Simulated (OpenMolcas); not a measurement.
# Ca: CASSCF and CASPT2 terms and fine-structure levels, part 2 of 3

Which level of Ca lies lowest, and where do the others fall? The reference wave functions come first, then spin-orbit coupling, then second-order correlation under several settings.

OpenMolcas 26.06; ANO-R1, X2C, active space 2 electrons in 4 orbitals (4s 4p), orbitals: per spin and parity.

## (8) CASPT2: IPEA 0.25, imaginary shift 0.1 (closed shells correlated: 3s 3p)

Input file a.inp:

```
>>> COPY JOB001 $Project.JobIph
&CASPT2
Multistate=3 1 2 3
Frozen=2 3
IPEA=0.25
Imaginary=0.1
MaxIter=60
WThr=0.0 0.3 0.05
PrWF=0.5
NoMix
>>> COPY JOB002 $Project.JobIph
&CASPT2
Multistate=6 1 2 3 4 5 6
Frozen=2 3
IPEA=0.25
Imaginary=0.1
MaxIter=60
WThr=0.0 0.3 0.05
PrWF=0.5
NoMix
>>> COPY JOB003 $Project.JobIph
&CASPT2
Multistate=3 1 2 3
Frozen=2 3
IPEA=0.25
Imaginary=0.1
MaxIter=60
WThr=0.0 0.3 0.05
PrWF=0.5
NoMix
>>> COPY JOB004 $Project.JobIph
&CASPT2
Multistate=3 1 2 3
Frozen=2 3
IPEA=0.25
Imaginary=0.1
MaxIter=60
WThr=0.0 0.3 0.05
PrWF=0.5
NoMix
```

Log:

```text
Orbital specifications:
      -----------------------

      Symmetry species                           1   2
                                                ag  au
      Frozen orbitals                            2   3
      Inactive orbitals                          1   3
      Active orbitals                            1   3
      Secondary orbitals                         5   0
      Deleted orbitals                           0   0
      Number of basis functions                  9   9
Type of calculation                        MS-CASPT2
      Fock operator                              state-specific
      IPEA shift                                 0.25
      Real shift                                 0.00
      Imaginary shift                            0.10
      The input orbitals will be transformed to quasi-canonical
Reference energy:        -679.4802996686
      E2 (Non-variational):      -0.1359960431
      Shift correction:          -0.0001063657
      E2 (Variational):          -0.1361024089
      Total energy:            -679.6164020775
      Residual norm:              0.0000003176
      Reference weight:           0.96384
      Contributions to the CASPT2 correlation energy
      Active & Virtual Only:         -0.0000052804
      One Inactive Excited:          -0.0045467088
      Two Inactive Excited:          -0.1314440540
Reference energy:        -679.4802996686
      E2 (Non-variational):      -0.1359960431
      Shift correction:          -0.0001063657
      E2 (Variational):          -0.1361024089
      Total energy:            -679.6164020775
      Residual norm:              0.0000003176
      Reference weight:           0.96384
      Contributions to the CASPT2 correlation energy
      Active & Virtual Only:         -0.0000052804
      One Inactive Excited:          -0.0045467088
      Two Inactive Excited:          -0.1314440540
::    CASPT2 Root  1     Total energy:   -679.61640208
::    CASPT2 Root  2     Total energy:   -679.61640208
::    CASPT2 Root  3     Total energy:   -679.61640208
::    MS-CASPT2 Root  1     Total energy:   -679.61640208
::    MS-CASPT2 Root  2     Total energy:   -679.61640208
::    MS-CASPT2 Root  3     Total energy:   -679.61640208
Orbital specifications:
      -----------------------

      Symmetry species                           1   2
                                                ag  au
      Frozen orbitals                            2   3
      Inactive orbitals                          1   3
      Active orbitals                            1   3
      Secondary orbitals                         5   0
      Deleted orbitals                           0   0
      Number of basis functions                  9   9
Type of calculation                        MS-CASPT2
      Fock operator                              state-specific
      IPEA shift                                 0.25
      Real shift                                 0.00
      Imaginary shift                            0.10
      The input orbitals will be transformed to quasi-canonical
Reference energy:        -679.6568743498
      E2 (Non-variational):      -0.1380425073
      Shift correction:          -0.0001096324
      E2 (Variational):          -0.1381521398
      Total energy:            -679.7950264896
      Residual norm:              0.0000000123
      Reference weight:           0.96307
      Contributions to the CASPT2 correlation energy
      Active & Virtual Only:         -0.0000101691
      One Inactive Excited:          -0.0063472323
      Two Inactive Excited:          -0.1316851060
Reference energy:        -679.4573329100
      E2 (Non-variational):      -0.1360834623
      Shift correction:          -0.0001075593
      E2 (Variational):          -0.1361910216
      Total energy:            -679.5935239316
      Residual norm:              0.0000000103
      Reference weight:           0.96376
      Contributions to the CASPT2 correlation energy
      Active & Virtual Only:         -0.0000396334
      One Inactive Excited:          -0.0046446097
      Two Inactive Excited:          -0.1313992191
::    CASPT2 Root  1     Total energy:   -679.79502649
::    CASPT2 Root  2     Total energy:   -679.59352393
::    CASPT2 Root  3     Total energy:   -679.59352316
::    CASPT2 Root  4     Total energy:   -679.59351760
::    CASPT2 Root  5     Total energy:   -679.59352646
::    CASPT2 Root  6     Total energy:   -679.59351950
::    MS-CASPT2 Root  1     Total energy:   -679.79502661
::    MS-CASPT2 Root  2     Total energy:   -679.59352724
::    MS-CASPT2 Root  3     Total energy:   -679.59352623
::    MS-CASPT2 Root  4     Total energy:   -679.59352241
::    MS-CASPT2 Root  5     Total energy:   -679.59351748
::    MS-CASPT2 Root  6     Total energy:   -679.59351715
Orbital specifications:
      -----------------------

      Symmetry species                           1   2
                                                ag  au
      Frozen orbitals                            2   3
      Inactive orbitals                          1   3
      Active orbitals                            1   3
      Secondary orbitals                         5   0
      Deleted orbitals                           0   0
      Number of basis functions                  9   9
Type of calculation                        MS-CASPT2
      Fock operator                              state-specific
      IPEA shift                                 0.25
      Real shift                                 0.00
      Imaginary shift                            0.10
      The input orbitals will be transformed to quasi-canonical
Reference energy:        -679.5942226104
      E2 (Non-variational):      -0.1355367126
      Shift correction:          -0.0001039623
      E2 (Variational):          -0.1356406748
      Total energy:            -679.7298632852
      Residual norm:              0.0000003837
      Reference weight:           0.96417
      Contributions to the CASPT2 correlation energy
      Active & Virtual Only:         -0.0000000236
      One Inactive Excited:          -0.0040245886
      Two Inactive Excited:          -0.1315121003
Reference energy:        -679.5942226104
      E2 (Non-variational):      -0.1355367126
      Shift correction:          -0.0001039623
      E2 (Variational):          -0.1356406748
      Total energy:            -679.7298632852
      Residual norm:              0.0000003837
      Reference weight:           0.96417
      Contributions to the CASPT2 correlation energy
      Active & Virtual Only:         -0.0000000236
      One Inactive Excited:          -0.0040245886
      Two Inactive Excited:          -0.1315121003
::    CASPT2 Root  1     Total energy:   -679.72986329
::    CASPT2 Root  2     Total energy:   -679.72986329
::    CASPT2 Root  3     Total energy:   -679.72986329
::    MS-CASPT2 Root  1     Total energy:   -679.72986329
::    MS-CASPT2 Root  2     Total energy:   -679.72986329
::    MS-CASPT2 Root  3     Total energy:   -679.72986329
Orbital specifications:
      -----------------------

      Symmetry species                           1   2
                                                ag  au
      Frozen orbitals                            2   3
      Inactive orbitals                          1   3
      Active orbitals                            1   3
      Secondary orbitals                         5   0
      Deleted orbitals                           0   0
      Number of basis functions                  9   9
Type of calculation                        MS-CASPT2
      Fock operator                              state-specific
      IPEA shift                                 0.25
      Real shift                                 0.00
      Imaginary shift                            0.10
      The input orbitals will be transformed to quasi-canonical
Reference energy:        -679.5087593781
      E2 (Non-variational):      -0.1425141438
      Shift correction:          -0.0001233885
      E2 (Variational):          -0.1426375323
      Total energy:            -679.6513969105
      Residual norm:              0.0000000066
      Reference weight:           0.96081
      Contributions to the CASPT2 correlation energy
      Active & Virtual Only:         -0.0000715910
      One Inactive Excited:          -0.0109392587
      Two Inactive Excited:          -0.1315032941
Reference energy:        -679.5087593781
      E2 (Non-variational):      -0.1425141438
      Shift correction:          -0.0001233885
      E2 (Variational):          -0.1426375323
      Total energy:            -679.6513969105
      Residual norm:              0.0000000066
      Reference weight:           0.96081
      Contributions to the CASPT2 correlation energy
      Active & Virtual Only:         -0.0000715910
      One Inactive Excited:          -0.0109392587
      Two Inactive Excited:          -0.1315032941
::    CASPT2 Root  1     Total energy:   -679.65139691
::    CASPT2 Root  2     Total energy:   -679.65139691
::    CASPT2 Root  3     Total energy:   -679.65139691
::    MS-CASPT2 Root  1     Total energy:   -679.65139691
::    MS-CASPT2 Root  2     Total energy:   -679.65139691
::    MS-CASPT2 Root  3     Total energy:   -679.65139691
```

This run: 1.7 s of run time, 1 thread, shared host.

SS-CASPT2: lowest energy less the reference's lowest, -0.1382 hartree; reference weights 0.961 to 0.964. These are the single-state energies of the run (the lines without MS-).

Levels with spin-orbit coupling, from the RASSI matrix with the averaged CASPT2 term energies on its diagonal:

```json
{"Configuration": "4s2", "Term": "1S", "J": "0", "E (eV)": "0.0000", "g": "", "Leading %": "100"}
{"Configuration": "4s 4p", "Term": "3P*", "J": "0", "E (eV)": "1.762", "g": "", "Leading %": "100"}
{"Configuration": "4s 4p", "Term": "3P*", "J": "1", "E (eV)": "1.767", "g": "1.501", "Leading %": "100"}
{"Configuration": "4s 4p", "Term": "3P*", "J": "2", "E (eV)": "1.779", "g": "1.501", "Leading %": "100"}
{"Configuration": "4s 4p", "Term": "1P*", "J": "1", "E (eV)": "3.908", "g": "1.000", "Leading %": "100"}
{"Configuration": "4p2", "Term": "3P", "J": "0", "E (eV)": "4.850", "g": "", "Leading %": "100"}
{"Configuration": "4p2", "Term": "3P", "J": "1", "E (eV)": "4.855", "g": "1.501", "Leading %": "100"}
{"Configuration": "4p2", "Term": "3P", "J": "2", "E (eV)": "4.866", "g": "1.501", "Leading %": "100"}
{"Configuration": "4p2", "Term": "1D", "J": "2", "E (eV)": "5.483", "g": "1.000", "Leading %": "100"}
```

Transitions at SS-CASPT2 energies (vacuum wavelengths; branching counts decays inside the model space alone):

```csv
upper,lower,type,λ (nm),A (s-1),branching %
4p2 1D2,4s2 1S0,E2,226.1,4.65e+02,0.0
4p2 3P2,4s2 1S0,E2,254.8,5.23e-02,0.0
4p2 3P1,4s2 1S0,M1,255.4,1.03e-03,0.0
4s 4p 1P* 1,4s2 1S0,E1,317.2,4.68e+08,100.0
4p2 1D2,4s 4p 3P* 1,E1,333.7,4.35e+03,0.0
4p2 1D2,4s 4p 3P* 2,E1,334.7,7.91e+04,0.2
4p2 3P2,4s 4p 3P* 1,E1,400.1,9.60e+07,25.2
4p2 3P1,4s 4p 3P* 0,E1,400.8,1.27e+08,33.6
4p2 3P1,4s 4p 3P* 1,E1,401.5,9.50e+07,25.1
4p2 3P2,4s 4p 3P* 2,E1,401.6,2.85e+08,74.8
4p2 3P0,4s 4p 3P* 1,E1,402.3,3.78e+08,100.0
4p2 3P1,4s 4p 3P* 2,E1,403,1.57e+08,41.3
4s 4p 1P* 1,4s 4p 3P* 0,M1,577.6,1.34e-03,0.0
4s 4p 1P* 1,4s 4p 3P* 1,E2,579.1,1.86e-03,0.0
4s 4p 1P* 1,4s 4p 3P* 1,M1,579.1,9.95e-04,0.0
4s 4p 1P* 1,4s 4p 3P* 2,M1,582.2,1.63e-03,0.0
4s 4p 1P* 1,4s 4p 3P* 2,E2,582.2,6.03e-04,0.0
4s 4p 3P* 1,4s2 1S0,E1,701.5,4.04e+02,100.0
4p2 1D2,4s 4p 1P* 1,E1,787.2,5.04e+07,99.8
4p2 1D2,4p2 3P1,M1,1974,2.83e-04,0.0
4p2 1D2,4p2 3P2,M1,2008,8.06e-04,0.0
4p2 1D2,4p2 3P2,E2,2008,5.85e-05,0.0
```

(Part 2 of 3 ends here.)

Timing: 3 timed runs behind this needed 1.7 to 12 s of wall time each, on one thread (processor not recorded). Launch command: `OMP_NUM_THREADS=1 MOLCAS_MEM=1689 MOLCAS_PROJECT=a pymolcas a.inp > a.log`.
